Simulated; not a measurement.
**Ti3Al5: convergence and cost**

The task here is to estimate one member of a computed series from the others.

Computed with an electronic-structure code (DFT PBE, scalar-relativistic, plane waves, PAW, unless a step's input says otherwise).

1 further run of the same task is left out (set aside as unsound or not needed). Runs told in other sessions of the task aren't counted.

## The structure to begin with

It takes space group Pmmm (No. 47, orthorhombic). Conventional cell: a = 3.901 Å, b = 4.014 Å, c = 8.083 Å, α = 90.00°, β = 90.00°, γ = 90.00°. Ti (site symmetry mm2) is surrounded by 10 Al at 2.72 to 2.94 Å and 2 Ti at 2.90 Å. Around Ti (site symmetry mmm) lie 8 Al at 2.80 Å and 4 Ti at 2.90 Å. Al (site symmetry mmm) has 4 Al at 2.76 Å and 8 Ti at 2.80 to 2.94 Å in its first shell of neighbours. Al (site symmetry mmm) is surrounded by 4 Ti at 2.76 Å and 8 Al at 2.80 to 2.85 Å. Around Al (site symmetry mmm) lie 4 Ti at 2.72 Å and 8 Al at 2.80 to 2.89 Å. Around Al (site symmetry mm2) lie 6 Al at 2.76 to 2.89 Å and 6 Ti at 2.80 Å.

Coordinates:

```cif
data_structure
_symmetry_space_group_name_H-M 'Pmmm'
_symmetry_Int_Tables_number 47
_cell_length_a 3.9010
_cell_length_b 4.0139
_cell_length_c 8.0833
_cell_angle_alpha 90.000
_cell_angle_beta 90.000
_cell_angle_gamma 90.000
_cell_volume 126.57
loop_
_atom_site_label
_atom_site_type_symbol
_atom_site_symmetry_multiplicity
_atom_site_Wyckoff_symbol
_atom_site_fract_x
_atom_site_fract_y
_atom_site_fract_z
_atom_site_occupancy
Ti1 Ti 2 r 0.00000 0.50000 0.26507 1
Ti2 Ti 1 f 0.50000 0.50000 0.00000 1
Al1 Al 1 a 0.00000 0.00000 0.00000 1
Al2 Al 1 c 0.00000 0.00000 0.50000 1
Al3 Al 1 h 0.50000 0.50000 0.50000 1
Al4 Al 2 s 0.50000 0.00000 0.24223 1
```

The structure comes from the Materials Project (structure only); it is used as listed.

## The base input

Input file input.yaml:

```yaml
crystal:
  lattice:
    - [3.90101378, 0.0, 0.0]
    - [0.0, 4.01393894, 0.0]
    - [0.0, 0.0, 8.0832905]
  atoms:
    - { symbol: Ti, position: [0.0, 0.5, 0.26506523] }
    - { symbol: Ti, position: [0.0, 0.5, 0.73493477] }
    - { symbol: Ti, position: [0.5, 0.5, 0.0] }
    - { symbol: Al, position: [0.0, 0.0, 0.0] }
    - { symbol: Al, position: [0.0, 0.0, 0.5] }
    - { symbol: Al, position: [0.5, 0.5, 0.5] }
    - { symbol: Al, position: [0.5, 0.0, 0.24223368] }
    - { symbol: Al, position: [0.5, 0.0, 0.75776632] }
basis:
  ecutwfc: 420
kpoints:
  mp_grid: { grid: [10, 10, 6] }
hamiltonian:
  xc: pbe
scf:
  occupations: { method: gaussian, width: 0.1 }
output:
  forces: true
  stress: true
  eigenvalues: true
  populations: true
```


Set-up of the first run:

Input file input.yaml:

```yaml
crystal:
  lattice:
    - [3.90101378, 0.0, 0.0]
    - [0.0, 4.01393894, 0.0]
    - [0.0, 0.0, 8.0832905]
  atoms:
    - { symbol: Ti, position: [0.0, 0.5, 0.26506523] }
    - { symbol: Ti, position: [0.0, 0.5, 0.73493477] }
    - { symbol: Ti, position: [0.5, 0.5, 0.0] }
    - { symbol: Al, position: [0.0, 0.0, 0.0] }
    - { symbol: Al, position: [0.0, 0.0, 0.5] }
    - { symbol: Al, position: [0.5, 0.5, 0.5] }
    - { symbol: Al, position: [0.5, 0.0, 0.24223368] }
    - { symbol: Al, position: [0.5, 0.0, 0.75776632] }
basis:
  ecutwfc: 200
kpoints:
  mp_grid: { grid: [10, 10, 6] }
hamiltonian:
  xc: pbe
scf:
  occupations: { method: gaussian, width: 0.1 }
output:
  forces: true
  stress: true
  eigenvalues: true
relax:
  adjacent_minimum: "off"
  f_tol: 0.01
  max_steps: 60
  cell: { stress_tol: 0.05 }
```

Run with:

```sh
$ dft run input.yaml --threads 2 --pin off --max-ram 5120MiB --backend cpu --events-out ev --progress --plain --runs-dir out
```

Steps of the session up to this table: Relaxation, cutoff: 200 eV; Relaxation, cutoff: 250 eV; Relaxation, cutoff: 300 eV; Relaxation, cutoff: 350 eV; Relaxation, cutoff: 520 eV.

One table of the session follows, with a row left open; its other results are not shown here.

It belongs to the step «What the cutoff of a full relaxation changes». 

| cutoff | b (Å) | c (Å) | volume (Å³/atom) |
| --- | --- | --- | --- |
| 200 | 4.006 | 8.224 | 16.14 |
| 250 | ? | ? | ? |
| 300 | 4.035 | 8.125 | 16.08 |
| 350 | 4.038 | 8.121 | 16.06 |
| 520 | 4.039 | 8.121 | 16.07 |

**Question.** Estimate the row for cutoff = 250.

Worked estimate for «b (Å)». A straight line through the neighbours (200, 4.006) and (300, 4.035) gives 4.006 + (4.035 − 4.006) × (250 − 200) / (300 − 200) = 4.021; a parabola fitted to 3 rows on both sides gives 4.024.

As computed: b (Å): 4.094; c (Å): 8.109; volume (Å³/atom): 16.28. In «b (Å)» the line misses by -0.073 and the parabola by -0.070. Between these rows the values bend or scatter more than so simple an estimate can follow.

Caveats from the session: Warnings in the runs' records: cutoff below recommended.

Wall time of the runs with 8 atoms in the input, where recorded: PBE single point, 22 s on 2 threads of Intel Xeon at 2.7 GHz; PBE cell relaxation (5 runs), 3.7 to 11 min each on 2 threads of AMD EPYC (Zen 3). Each time covers all that its run computed. The hosts were shared with other jobs. The program was a development build.
